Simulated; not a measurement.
# Ti2GeC: further runs on the relaxed cell, part 3 of 4

The task, for Ti2GeC: relax it again with other functionals.

DFT PBE, scalar-relativistic, plane waves, PAW. The steps go on from the part before. Steps at another level of theory say so in their titles or inputs.

## 4. The cell under LDA

input.yaml reads:

```yaml
crystal:
  lattice:
    - [3.0887516055, 0.0, 0.0]
    - [-1.5443758028, 2.6749373564, 0.0]
    - [0.0, 0.0, 13.0160594767]
  atoms:
    - { symbol: Ti, position: [0.6666666667, 0.3333333333, 0.5887272087] }
    - { symbol: Ti, position: [0.3333333333, 0.6666666667, 0.4112727913] }
    - { symbol: Ti, position: [0.3333333333, 0.6666666667, 0.0887272087] }
    - { symbol: Ti, position: [0.6666666667, 0.3333333333, 0.9112727913] }
    - { symbol: Ge, position: [0.6666666667, 0.3333333333, 0.25] }
    - { symbol: Ge, position: [0.3333333333, 0.6666666667, 0.75] }
    - { symbol: C, position: [0.0, 0.0, 0.5] }
    - { symbol: C, position: [0.0, 0.0, 0.0] }
basis:
  ecutwfc: 420
kpoints:
  mp_grid: { grid: [15, 15, 4] }
hamiltonian:
  xc: lda
scf:
  occupations: { method: gaussian, width: 0.1 }
output:
  forces: true
  stress: true
  eigenvalues: true
relax:
  adjacent_minimum: "off"
  f_tol: 0.005
  max_steps: 50
  cell: { stress_tol: 0.05 }
```

The run is started by

```
$ dft run input.yaml --threads 2 --pin off --max-ram 5120MiB --backend cpu --events-out ev --progress --plain --runs-dir out
```

The log of the run:

```text
Warning: RAYON_NUM_THREADS=2 ignored (pool sized by the plan → 2); use --threads N
Engine: dft, x86_64-unknown-linux-gnu
Pseudopotentials: kind: paw
Pseudopotential: Ti, paw, valence charge 12, recommended cutoff 420 eV (normal), Ti.paw
Pseudopotential: Ge, paw, valence charge 14, recommended cutoff 420 eV (normal), Ge.paw
Pseudopotential: C, paw, valence charge 4, recommended cutoff 420 eV (normal), C.paw
Functional definition: SPW92
  exchange = slater_x
  correlation = pw_c
Crystal: 8 atoms, lattice volume = 107.542 Å³
Basis set: ecut = 420 eV, 2083 PW (Γ)
Bands: 51, of which v1, the nominal top of the filled ones, is band 42 counted from 1 (41 counted from 0)
Symmetry: 24 space group operations
Space group: P63/mmc (ITA 194), of the structure as read, at distance tolerance 4.8e-5 Å
k-points: 81 of 900
Non-local potential: Ti, projectors of the file, l = 0: 3, l = 1: 2, l = 2: 3, l = 3: 1
Non-local potential: Ge, projectors of the file, l = 0: 2, l = 1: 2, l = 2: 3, l = 3: 1
Non-local potential: C, projectors of the file, l = 0: 2, l = 1: 2, l = 2: 1
PAW form: soft (Blöchl's): semilocal exchange-correlation on the pseudo side does not see the compensation charge
PAW frozen core: Ti, regenerated for the run's functional, and the local potential with it (the file was generated under x = pbe(κ = 0.804, μ = 0.2195149727645171), c = pbe(β = 0.06672455060314922))
PAW frozen core: Ge, regenerated for the run's functional, and the local potential with it (the file was generated under x = pbe(κ = 0.804, μ = 0.2195149727645171), c = pbe(β = 0.06672455060314922))
PAW frozen core: C, regenerated for the run's functional, and the local potential with it (the file was generated under x = pbe(κ = 0.804, μ = 0.2195149727645171), c = pbe(β = 0.06672455060314922))
PAW one-centre angular grid: Ti, 590 points (default); XC on 64 Gauss nodes
PAW one-centre angular grid: Ge, 590 points (default); XC on 64 Gauss nodes
PAW one-centre angular grid: C, 110 points (default); XC on 64 Gauss nodes
Initial density: superposition of atomic densities (neutral atoms: chi_scale 0, normalization atom), corrected by the library's trained network
Initial wavefunctions: pseudopotential atomic-orbital guess
Functional: x = slater, c = lda
SCF iter   1: F=—  HF=-18725.874514 eV  |F-HF|=—  |Δ(HF+E_count)|=         —  Δρ=6.14e-3  dr2=2.83e-2  ethr=1.77e-3  ⟨swp⟩=5.1  Hψ=15663  notcnv=0
preconditioner: auto → Kerker (q_TF=auto, 2.618 Å⁻¹)  [metal: Δε(μ)=0.007 eV  Ē_g=13.692 eV  σ=0.100 eV  W_gap=0.04  n_scr=40 (ndim 8)  ℏωp=25.8 eV  f_vac=0.000  D(μ)=4.26/eV (n_scr^D=40)]
SCF iter   2: F=—  HF=-18725.868836 eV  |F-HF|=—  |Δ(HF+E_count)|=   5.68e-3  Δρ=3.50e-3  dr2=1.07e-2  ethr=3.37e-5  ⟨swp⟩=1.8  Hψ=6068  notcnv=0
SCF iter   3: F=—  HF=-18725.866914 eV  |F-HF|=—  |Δ(HF+E_count)|=   1.92e-3  Δρ=8.88e-4  dr2=1.71e-3  ethr=1.27e-5  ⟨swp⟩=2.2  Hψ=5871  notcnv=0
SCF iter   4: F=—  HF=-18725.866385 eV  |F-HF|=—  |Δ(HF+E_count)|=   5.28e-4  Δρ=2.83e-4  dr2=2.89e-4  ethr=2.04e-6  ⟨swp⟩=2.0  Hψ=5741  notcnv=0
SCF iter   5: F=—  HF=-18725.866329 eV  |F-HF|=—  |Δ(HF+E_count)|=   5.67e-5  Δρ=9.40e-5  dr2=2.28e-5  ethr=3.44e-7  ⟨swp⟩=2.0  Hψ=5952  notcnv=0
SCF iter   6: F=—  HF=-18725.866323 eV  |F-HF|=—  |Δ(HF+E_count)|=   5.95e-6  Δρ=3.26e-5  dr2=1.50e-6  ethr=2.71e-8  ⟨swp⟩=2.1  Hψ=5046  notcnv=0
SCF iter   7: F=-18725.866322 eV  HF=-18725.866322 eV  |F-HF|=5.92e-8  |Δ(HF+E_count)|=   2.85e-7  Δρ=8.62e-6  dr2=9.55e-8  ethr=1.19e-10  ⟨swp⟩=7.7  Hψ=16546  notcnv=0
SCF 1 converged in 7 iterations: F = -18725.866322 eV  dr2 = 9.55e-8
relax step   1: F+E_penalty+E_count = -18725.86632236 eV  Δ(F+E_penalty+E_count) = +0.000e0 eV  max|allowed force component| = 2.524e-1 eV/Å  Δτ_max = 0.0000 Å  P = -9.734 GPa  Ω = 107.542 Å³  (7 SCF iters, dr2 threshold 1.00e-7 eV, accepted)
Crystal: 8 atoms, lattice volume = 99.282 Å³
Basis set: ecut = 420 eV, 1855 PW (Γ)
Initial density: handed on by an earlier stage of this run
Initial wavefunctions: those handed on with the density
iter 1 solved again at ethr=1.50e-4 eV; its pass at ethr=3.10e-3 eV (dr2=1.26e-1 eV) is discarded
SCF iter   1: F=—  HF=-18726.048439 eV  |F-HF|=—  |Δ(HF+E_count)|=         —  Δρ=9.09e-3  dr2=1.35e-1  ethr=1.50e-4  ⟨swp⟩=1.1  Hψ=20035  notcnv=0
preconditioner: auto → Kerker (q_TF=auto, 2.653 Å⁻¹)  [metal: Δε(μ)=0.002 eV  Ē_g=13.895 eV  σ=0.100 eV  W_gap=0.01  n_scr=40 (ndim 8)  ℏωp=26.9 eV  f_vac=0.000  D(μ)=3.75/eV (n_scr^D=40)]
SCF iter   2: F=—  HF=-18726.026700 eV  |F-HF|=—  |Δ(HF+E_count)|=   2.17e-2  Δρ=3.58e-3  dr2=2.98e-2  ethr=1.50e-4  ⟨swp⟩=2.0  Hψ=5081  notcnv=0
SCF iter   3: F=—  HF=-18726.021582 eV  |F-HF|=—  |Δ(HF+E_count)|=   5.12e-3  Δρ=1.23e-3  dr2=4.65e-3  ethr=3.54e-5  ⟨swp⟩=2.0  Hψ=4929  notcnv=0
SCF iter   4: F=—  HF=-18726.020580 eV  |F-HF|=—  |Δ(HF+E_count)|=   1.00e-3  Δρ=2.80e-4  dr2=1.63e-4  ethr=5.53e-6  ⟨swp⟩=2.0  Hψ=5231  notcnv=0
SCF iter   5: F=—  HF=-18726.020515 eV  |F-HF|=—  |Δ(HF+E_count)|=   6.46e-5  Δρ=1.28e-4  dr2=3.12e-5  ethr=1.94e-7  ⟨swp⟩=2.0  Hψ=6089  notcnv=0
SCF iter   6: F=—  HF=-18726.020505 eV  |F-HF|=—  |Δ(HF+E_count)|=   9.86e-6  Δρ=6.02e-5  dr2=4.15e-6  ethr=3.72e-8  ⟨swp⟩=2.0  Hψ=6209  notcnv=0
SCF iter   7: F=-18726.020504 eV  HF=-18726.020504 eV  |F-HF|=1.62e-7  |Δ(HF+E_count)|=   1.15e-6  Δρ=1.23e-5  dr2=2.66e-7  ethr=9.52e-10  ⟨swp⟩=6.5  Hψ=15820  notcnv=0
SCF 2 converged in 7 iterations: F = -18726.020504 eV  dr2 = 2.66e-7
relax step   2: F+E_penalty+E_count = -18726.02050386 eV  Δ(F+E_penalty+E_count) = -1.542e-1 eV  max|allowed force component| = 4.278e-1 eV/Å  Δτ_max = 0.0366 Å  P = +3.220 GPa  Ω = 99.282 Å³  energy of the carried Pulay correction = +8.201e-3 eV  (7 SCF iters, dr2 threshold 8.00e-7 eV, accepted)
Crystal: 8 atoms, lattice volume = 101.743 Å³
Basis set: ecut = 420 eV, 1975 PW (Γ)
iter 1 solved again at ethr=2.55e-5 eV; its pass at ethr=3.10e-3 eV (dr2=2.15e-2 eV) is discarded
SCF iter   1: F=—  HF=-18726.064729 eV  |F-HF|=—  |Δ(HF+E_count)|=         —  Δρ=3.19e-3  dr2=2.21e-2  ethr=2.55e-5  ⟨swp⟩=1.0  Hψ=18546  notcnv=0
preconditioner: auto → Kerker (q_TF=auto, 2.643 Å⁻¹)  [metal: Δε(μ)=0.004 eV  Ē_g=13.892 eV  σ=0.100 eV  W_gap=0.02  n_scr=40 (ndim 8)  ℏωp=26.5 eV  f_vac=0.000  D(μ)=4.09/eV (n_scr^D=40)]
SCF iter   2: F=—  HF=-18726.061988 eV  |F-HF|=—  |Δ(HF+E_count)|=   2.74e-3  Δρ=1.80e-3  dr2=9.23e-3  ethr=2.55e-5  ⟨swp⟩=1.2  Hψ=4155  notcnv=0
SCF iter   3: F=—  HF=-18726.060057 eV  |F-HF|=—  |Δ(HF+E_count)|=   1.93e-3  Δρ=3.96e-4  dr2=4.47e-4  ethr=1.10e-5  ⟨swp⟩=2.0  Hψ=5040  notcnv=0
SCF iter   4: F=—  HF=-18726.059953 eV  |F-HF|=—  |Δ(HF+E_count)|=   1.05e-4  Δρ=1.53e-4  dr2=2.98e-5  ethr=5.32e-7  ⟨swp⟩=2.0  Hψ=5382  notcnv=0
iter 5 did not close the SCF: its close was put off for the readings that it lacked (scf_convergence_deferred on its scf_iter line)
SCF iter   5: F=-18726.059946 eV  HF=-18726.059947 eV  |F-HF|=7.17e-7  |Δ(HF+E_count)|=   5.78e-6  Δρ=3.61e-5  dr2=7.57e-7  ethr=3.55e-8  ⟨swp⟩=2.4  Hψ=6728  notcnv=0
SCF iter   6: F=-18726.059946 eV  HF=-18726.059947 eV  |F-HF|=4.19e-7  |Δ(HF+E_count)|=   1.03e-7  Δρ=1.37e-5  dr2=2.21e-7  ethr=9.02e-10  ⟨swp⟩=3.4  Hψ=15663  notcnv=0
SCF 3 converged in 6 iterations: F = -18726.059946 eV  dr2 = 2.21e-7
relax step   3: F+E_penalty+E_count = -18726.05994624 eV  Δ(F+E_penalty+E_count) = -3.944e-2 eV  max|allowed force component| = 5.974e-3 eV/Å  Δτ_max = 0.0264 Å  P = -0.476 GPa  Ω = 101.743 Å³  energy of the carried Pulay correction = +5.689e-3 eV  (6 SCF iters, dr2 threshold 8.00e-7 eV, accepted)
[... 12 lines left out ...]
relax step   4: F+E_penalty+E_count = -18726.06096874 eV  Δ(F+E_penalty+E_count) = -1.023e-3 eV  max|allowed force component| = 9.449e-3 eV/Å  Δτ_max = 0.0005 Å  P = -0.091 GPa  Ω = 101.509 Å³  energy of the carried Pulay correction = +5.926e-3 eV  (6 SCF iters, dr2 threshold 8.00e-7 eV, accepted)
[... 11 lines left out ...]
relax step   5: F+E_penalty+E_count = -18726.06102448 eV  Δ(F+E_penalty+E_count) = -5.573e-5 eV  max|allowed force component| = 1.126e-3 eV/Å  Δτ_max = 0.0002 Å  P = -0.003 GPa  Ω = 101.469 Å³  energy of the carried Pulay correction = +5.966e-3 eV  (6 SCF iters, dr2 threshold 2.78e-8 eV, accepted)
[... 10 lines left out ...]
relax step   6: F+E_penalty+E_count = -18726.05631538 eV  Δ(F+E_penalty+E_count) = +4.709e-3 eV  max|allowed force component| = 1.131e-3 eV/Å  Δτ_max = 0.0000 Å  P = -0.063 GPa  Ω = 101.469 Å³  stress off target by 6.89e-2 GPa  SCF on the basis re-selected at this cell (its energy is not comparable with the rows above)  (6 SCF iters)
[... 12 lines left out ...]
relax step   7: F+E_penalty+E_count = -18726.05635634 eV  Δ(F+E_penalty+E_count) = -4.097e-5 eV  max|allowed force component| = 1.968e-4 eV/Å  Δτ_max = 0.0001 Å  P = -0.001 GPa  Ω = 101.435 Å³  energy of the carried Pulay correction = +3.428e-5 eV  (6 SCF iters, dr2 threshold 1.19e-8 eV, accepted)
iter 1 solved again at ethr=1.17e-8 eV; its pass at ethr=3.10e-3 eV (dr2=9.81e-6 eV) is discarded
SCF iter   1: F=—  HF=-18726.056325 eV  |F-HF|=—  |Δ(HF+E_count)|=         —  Δρ=1.03e-6  dr2=3.02e-10  ethr=1.17e-8  ⟨swp⟩=3.5  Hψ=25257  notcnv=0
eigensolver tolerance schedule: the retry pair's looser diagonalisation over-reported the residual by 32520.90 of it (diagonalisation noise at 0.14 of the residual, at the tolerance the schedule requests for it); recorded, not acted on — ethr = c·dr2/N_el stays at c = 1.0e-1
SCF iter   2: F=—  HF=-18726.056324 eV  |F-HF|=—  |Δ(HF+E_count)|=   7.17e-7  Δρ=5.69e-7  dr2=1.04e-10  ethr=1.00e-12  ⟨swp⟩=3.0  Hψ=8343  notcnv=0
iter 3 did not close the SCF: its close was put off for the readings that it lacked (scf_convergence_deferred on its scf_iter line)
SCF iter   3: F=-18726.056324 eV  HF=-18726.056324 eV  |F-HF|=2.55e-11  |Δ(HF+E_count)|=  2.91e-11  Δρ=1.65e-7  dr2=2.92e-11  ethr=1.00e-12  ⟨swp⟩=1.0  Hψ=4131  notcnv=0
iter 4 did not close the SCF: its close was put off for the readings that it lacked (scf_convergence_deferred on its scf_iter line)
SCF iter   4: F=-18726.056324 eV  HF=-18726.056324 eV  |F-HF|=3.64e-12  |Δ(HF+E_count)|=  7.28e-12  Δρ=4.54e-8  dr2=6.24e-12  ethr=1.00e-12  ⟨swp⟩=1.0  Hψ=4131  notcnv=0
iter 5 did not close the SCF: its close was put off for the readings that it lacked (scf_convergence_deferred on its scf_iter line)
SCF iter   5: F=-18726.056324 eV  HF=-18726.056324 eV  |F-HF|=3.64e-12  |Δ(HF+E_count)|=    0.00e0  Δρ=2.62e-8  dr2=1.54e-12  ethr=1.00e-12  ⟨swp⟩=1.0  Hψ=4131  notcnv=0
iter 6 did not close the SCF: its close was put off for the readings that it lacked (scf_convergence_deferred on its scf_iter line)
SCF iter   6: F=-18726.056324 eV  HF=-18726.056324 eV  |F-HF|=1.09e-11  |Δ(HF+E_count)|=    0.00e0  Δρ=1.86e-8  dr2=3.33e-13  ethr=1.00e-12  ⟨swp⟩=1.0  Hψ=4131  notcnv=0
SCF iter   7: F=-18726.056324 eV  HF=-18726.056324 eV  |F-HF|=0.00e0  |Δ(HF+E_count)|=    0.00e0  Δρ=3.43e-9  dr2=8.67e-15  ethr=1.00e-12  ⟨swp⟩=2.2  Hψ=9054  notcnv=0
SCF 8 converged in 7 iterations: F = -18726.056324 eV  dr2 = 8.67e-15
relax step   8: F+E_penalty+E_count = -18726.05632379 eV  Δ(F+E_penalty+E_count) = +3.255e-5 eV  max|allowed force component| = 2.075e-4 eV/Å  Δτ_max = 0.0000 Å  P = -0.001 GPa  Ω = 101.435 Å³  stress off target by 9.83e-4 GPa  SCF on the basis re-selected at this cell (its energy is not comparable with the rows above)  (7 SCF iters)
basis re-selected at this cell: Δ(F+E_penalty+E_count) = +3.255e-5 eV, ΔP = -0.000 GPa vs the last step (what re-selecting the basis moved, of the pressure what is left beyond the Pulay correction that the steps carried, after the strain that the cell walked since its last selection, with what the two solves' SCF thresholds leave and, on support functions, any second-order correction that the steps lacked; it is no measure of the basis error at this ecutwfc). This SCF's stress stands 9.83e-4 GPa from its target on what of the cell is left free (relax.cell.stress_tol is 5.00e-2 GPa) and its largest allowed force component is 2.08e-4 eV/Å (relax.f_tol is 5.00e-3 eV/Å): within both
SCF converged after 7 iterations
Free energy (F): -18726.056324 eV
Harris-Foulkes:  -18726.056324 eV  (|F-HF|=0.00e0)
Internal energy: -18726.036090 eV  (E = F + TS)
E sigma→0 (E₀):  -18726.046207 eV
Entropy (-TS):   -0.020234 eV (-2.529 meV/atom)
Fermi energy:    14.624006 eV
--- Per-component energies (eV) ---
  E_band       = -636.546510
  E_kinetic    = 1508.498690
  E_local      = -7086.507897  (includes V_loc(G=0)·N_el)
  E_nonlocal   = 940.173509
  E_hartree    = 3040.649484
  E_xc         = -643.439795
  E_vxc        = -749.752876  (∫ρ·V_xc dr)
  E_paw        = -8058.832362  (= ΣΔE_a)
  E_vpaw       = -1330.257945  (= ΣTr[D̂ρ^β])
  E_aug_tail   = 0.001042  (compensation charges beyond the density's cutoff)
  E_ewald      = -8431.824880
  E_core_change = 5.246119  (= ΣΔE_core)
  E_smearing   = -0.020234  (= −TS)
  E_closure    = 0.000000  (closes the sum)
  Σ components = -18726.056324   (vs F -18726.056324, Δ=0.00e0)
--- Forces (eV/Å), atoms counted from 1 ---
  atom   1  Ti    -0.00000000     0.00000000     0.00020751
  atom   2  Ti     0.00000000    -0.00000000    -0.00020751
  atom   3  Ti     0.00000000    -0.00000000     0.00020751
  atom   4  Ti    -0.00000000     0.00000000    -0.00020751
  atom   5  Ge    -0.00000000     0.00000000    -0.00000000
  atom   6  Ge     0.00000000    -0.00000000     0.00000000
  atom   7  C      0.00000000     0.00000000    -0.00000000
  atom   8  C      0.00000000    -0.00000000     0.00000000
  max |Σ_I F_I| component: 4.63e-17 eV/Å
--- Stress (GPa, compression-positive) ---
       -0.000852      -0.000000      -0.000000
       -0.000000      -0.000852       0.000000
       -0.000000       0.000000      -0.000983
  P = ⅓ Tr σ = -0.0009 GPa (-0.009 kbar)
--- Band table (eV; the first three rows and the last of 81) ---
  k-point 0: bands = ["-41.4923", "-41.4919", "-41.4110", "-41.4106", "-18.3660", "-18.3541", "-17.9402", "-17.9272", "-17.8636", "-17.8636", "-17.8634", "-17.8634", "-17.8107", "-17.8107", "-17.8105", "-17.8105", "-9.8898", "-9.8898", "-9.8898", "-9.8898", "-9.7661", "-9.7659", "-9.7581", "-9.7581", "-9.7581", "-9.7581", "2.4029", "3.1298", "3.2855", "4.3835", "8.4973", "9.7448", "11.3268", "11.9637", "11.9637", "12.0057", "12.0057", "12.7301", "14.6129", "15.0683", "15.1543", "15.1543", "15.2153", "15.2153", "15.9405", "15.9405", "16.2000", "16.2000", "16.9443", "16.9443", "17.0408"]
  k-point 1: bands = ["-41.4922", "-41.4920", "-41.4110", "-41.4107", "-18.3643", "-18.3559", "-17.9383", "-17.9291", "-17.8636", "-17.8636", "-17.8634", "-17.8634", "-17.8107", "-17.8107", "-17.8105", "-17.8105", "-9.8898", "-9.8898", "-9.8898", "-9.8898", "-9.7660", "-9.7660", "-9.7581", "-9.7581", "-9.7581", "-9.7581", "2.4569", "2.8667", "3.5961", "4.2669", "8.6468", "9.4936", "11.5907", "11.9698", "11.9698", "11.9995", "11.9995", "12.5414", "14.7040", "15.0182", "15.1635", "15.1635", "15.2066", "15.2066", "15.9745", "15.9745", "16.1573", "16.1573", "16.9601", "16.9601", "17.0279"]
  k-point 2: bands = ["-41.4921", "-41.4921", "-41.4108", "-41.4108", "-18.3601", "-18.3601", "-17.9336", "-17.9336", "-17.8635", "-17.8635", "-17.8635", "-17.8635", "-17.8106", "-17.8106", "-17.8106", "-17.8106", "-9.8898", "-9.8898", "-9.8898", "-9.8898", "-9.7660", "-9.7660", "-9.7581", "-9.7581", "-9.7581", "-9.7581", "2.6155", "2.6155", "3.9704", "3.9704", "9.0309", "9.0309", "11.9845", "11.9845", "11.9845", "11.9845", "12.0938", "12.0938", "14.8798", "14.8798", "15.1852", "15.1852", "15.1852", "15.1852", "16.0617", "16.0617", "16.0617", "16.0617", "16.9953", "16.9953", "16.9953"]
  k-point 80: bands = ["-41.3860", "-41.3860", "-41.3858", "-41.3858", "-18.2318", "-18.2318", "-18.2234", "-18.2234", "-18.2227", "-18.2227", "-18.0572", "-18.0572", "-17.9534", "-17.9534", "-17.9512", "-17.9512", "-9.8530", "-9.8530", "-9.8511", "-9.8511", "-9.7872", "-9.7872", "-9.7829", "-9.7829", "-9.7113", "-9.7113", "4.9268", "4.9268", "7.7406", "7.7406", "10.2807", "10.2807", "10.5958", "10.5958", "10.8671", "10.8671", "11.7963", "11.7963", "11.9410", "11.9410", "12.4997", "12.4997", "14.6628", "14.6628", "15.7545", "15.7545", "16.8931", "16.8931", "17.0263", "17.0263", "17.3855"]
--- Relaxed structure (6 steps of the walk, 6 accepted, 2 SCFs on fresh bases) ---
  F+E_penalty+E_count = -18726.05632379 eV   max|allowed force component| = 2.075e-4 eV/Å   (the final SCF, on the basis selected at the relaxed cell)
  cell:  # Å, volume = 101.4354 Å³
    - [3.029990536899206, 2.8318450658909082e-11, -1.3160778172173365e-34]
    - [-1.5149952684741272, 2.624048778167004, -6.509887297410525e-35]
    - [-1.960310886067544e-33, -6.369637612992579e-34, 12.75781956705775]
  atoms:
    - { symbol: Ti, position: [0.6666666666666665, 0.33333333333333326, 0.5895354601541599] }
    - { symbol: Ti, position: [0.33333333333333326, 0.6666666666666665, 0.41046453984583997] }
    - { symbol: Ti, position: [0.33333333333333326, 0.6666666666666665, 0.08953546015415997] }
    - { symbol: Ti, position: [0.6666666666666665, 0.33333333333333326, 0.91046453984584] }
    - { symbol: Ge, position: [0.6666666666666665, 0.33333333333333326, 0.25] }
    - { symbol: Ge, position: [0.33333333333333326, 0.6666666666666665, 0.7499999999999999] }
    - { symbol: C, position: [4.324098562087002e-34, 8.784261191368362e-35, 0.5] }
    - { symbol: C, position: [1.1472951187401436e-33, 1.5234177626010408e-34, 1.9991343913441657e-19] }
```

Wall time 2 min (2 threads of Intel Xeon Platinum 8259CL at 2.50GHz (Skylake/Cascade Lake), shared host); peak memory 0.69 GiB.

Relaxation path:

```
step  energy from step 1 (eV/cell)  largest force component (eV/Å)  pressure (GPa)  volume (Å³)
   1                        0.0000                          0.2524           -9.73       107.54
   2                       -0.1542                          0.4278            3.22        99.28
   3                       -0.1936                          0.0060           -0.48       101.74
   4                       -0.1946                          0.0094           -0.09       101.51
   5                       -0.1947                          0.0011            0.00       101.47
   6                       -0.1900                          0.0011           -0.06       101.47
   7                       -0.1900                          0.0002            0.00       101.44
   8                       -0.1900                          0.0002            0.00       101.44
```

Step 1 is the start. Steps 6, 8 each repeat the geometry before them on a plane-wave basis chosen anew, so the energy can jump there without any move.

|  | before | after | change |
| --- | --- | --- | --- |
| a (Å) | 3.089 | 3.030 | -1.9 % |
| b (Å) | 3.089 | 3.030 | -1.9 % |
| c (Å) | 13.016 | 12.758 | -2.0 % |
| volume (Å³/atom) | 13.44 | 12.68 | -5.7 % |
| shortest distance (Å) | 2.125 | 2.089 | -1.7 % |
| space group (0.01 Å) | P6_3/mmc | P6_3/mmc | same |

The run keeps the 24 symmetry operations of the start, so it could not have lowered the symmetry.

(Part 3 of 4 ends here.)
